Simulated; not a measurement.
# KTeO3 (Pm-3m): scan of the energy under strain from a Python script

Wanted for KTeO3 (Pm-3m): a scan of the energy under strain.

Program: the Python package of the program. Level of theory: DFT LDA, plane waves, PAW. These are calculated values, not measurements.

## (1) Starting point

The structure is cubic, space group Pm-3m (No. 221). Conventional cell: a = 4.114 Å, b = 4.114 Å, c = 4.114 Å, α = 90.00°, β = 90.00°, γ = 90.00°. Around K (site symmetry m-3m) lie 12 O at 2.91 Å. Around Te (site symmetry m-3m) lie 6 O at 2.06 Å. O (site symmetry 4/mmm) has 2 Te at 2.06 Å and 4 K at 2.91 Å and 8 O at 2.91 Å as nearest neighbours.

The script holds or builds the structure itself.

## (2) The code

Contents of strain.py:

```python
'''A tetragonal strain scan of KTeO3.'''

from dataclasses import dataclass
import warnings

import dft as az
import numpy as np
from tabulate import tabulate


@dataclass(frozen=True)
class Settings:
    xc: str = 'lda'
    sigma: float = 0.1
    kmesh: tuple[int, ...] = (9, 9, 9)


cfg = Settings()

VECTORS = np.array([
    [4.114391, 0.0, 0.0],
    [0.0, 4.114391, 0.0],
    [0.0, 0.0, 4.114391],
])
SITES = [
    ('K', (0.0, 0.0, 0.0)),
    ('Te', (0.5, 0.5, 0.5)),
    ('O', (0.5, 0.5, 0.0)),
    ('O', (0.5, 0.0, 0.5)),
    ('O', (0.0, 0.5, 0.5)),
]


def build(cell):
    crystal = az.Crystal(lattice=az.Lattice.of(cell))
    for symbol, position in SITES:
        crystal = crystal.atom(symbol, position)
    return crystal


def main() -> None:
    warnings.simplefilter('ignore', az.DeckWarning)

    # clamped ions: the fractional positions stay as typed
    values = np.linspace(-0.01, 0.01, 7)
    energies = []
    for d in values:
        strain = np.diag([d, d, (1 + d) ** -2 - 1])
        cell = VECTORS @ (np.eye(3) + strain)
        model = (
            build(cell).calculation()
            .functional(cfg.xc)
            .pseudopotentials('paw')
            .basis(34 * az.Ry)
            .occupations(az.OccupationsMethod.FERMI_DIRAC, width=cfg.sigma)
            .kpoints(*cfg.kmesh)
            .stress()
        )
        r = model.run().report
        energies.append(r['free_energy_ev'] / len(SITES))
        s = r['stress_gpa']
        print(f'd = {d:+.4f}  stress xx yy zz xy (GPa, compression positive): {s[0][0]:8.3f} {s[1][1]:8.3f} {s[2][2]:8.3f} {s[0][1]:8.3f}')
    energies = np.array(energies)

    print(tabulate(zip(values, 1000 * (energies - energies.min())), headers=['strain', 'dE (meV/atom)'], floatfmt='.3f'))
    curvature = 2 * np.polyfit(values, energies, 3)[1]
    volume = abs(np.linalg.det(VECTORS)) / len(SITES)
    print(f'd2E/dd2 over the volume: {curvature / volume * 160.21766:.1f} GPa')


if __name__ == '__main__':
    main()
```

## (3) Running it

Started as:

```sh
python strain.py
```

Standard output:

```text
d = -0.0100  stress xx yy zz xy (GPa, compression positive):   -5.067   -5.067  -11.403    0.000
d = -0.0067  stress xx yy zz xy (GPa, compression positive):   -5.868   -5.868  -10.144    0.000
d = -0.0033  stress xx yy zz xy (GPa, compression positive):   -6.642   -6.642   -8.807    0.000
d = +0.0000  stress xx yy zz xy (GPa, compression positive):   -7.386   -7.386   -7.386    0.000
d = +0.0033  stress xx yy zz xy (GPa, compression positive):   -8.105   -8.105   -5.880    0.000
d = +0.0067  stress xx yy zz xy (GPa, compression positive):   -8.798   -8.798   -4.286    0.000
d = +0.0100  stress xx yy zz xy (GPa, compression positive):   -9.467   -9.467   -2.600    0.000
  strain    dE (meV/atom)
--------  ---------------
  -0.010            5.614
  -0.007            2.511
  -0.003            0.636
   0.000            0.000
   0.003            0.641
   0.007            2.580
   0.010            5.847
d2E/dd2 over the volume: 1318.1 GPa
```

Run time: 44 s. Hardware: 1 thread of Arm Neoverse V2, shared host; peak memory 0.49 GiB.

## (4) The runs side by side

The 7 runs, in the order started:

```tsv
run	strain	energy from run 4 (meV/atom)	pressure (GPa)	SCF cycles	CPU time (s)
1	-0.010	5.61	-7.18	6	6.6
2	-0.007	2.51	-7.29	6	5.9
3	-0.003	0.64	-7.36	9	6.7
4	0.000	0.00	-7.39	8	3
5	0.003	0.64	-7.36	9	6.7
6	0.007	2.58	-7.29	9	6.8
7	0.010	5.85	-7.18	9	6.7
```

Energies are free energies F = E - TS of the smeared occupations. 

## (5) What came out

| quantity | value |
| --- | --- |
| curvature under the strain | 1318.1 GPa |
| runs compared | 7 |
| range of energy | 5.85 meV/atom |
| lowest point, strain | 0.000 |

**Reading.** Against the unstrained cell the energy per atom changes by +5.61 meV at one end of the scan and +5.85 meV at the other, and its second derivative over the volume is 1318.1 GPa. Notes:
- The cell holds an odd number of electrons and is run without spin, so a magnetic state may lie lower.
- The curvature belongs to this strain pattern and to the cell's stress; it equals a single elastic constant only for simple patterns.
- In a metal a curvature from energy changes of a few meV or less hangs on mesh and smearing, in size and even in sign.
- At these settings the cell as given stands under about -7 GPa, so it isn't at this functional's equilibrium volume.
- The structure comes from a database of computed cells and needn't be a stable or known phase.
- The ions keep their fractional positions (clamped ions).
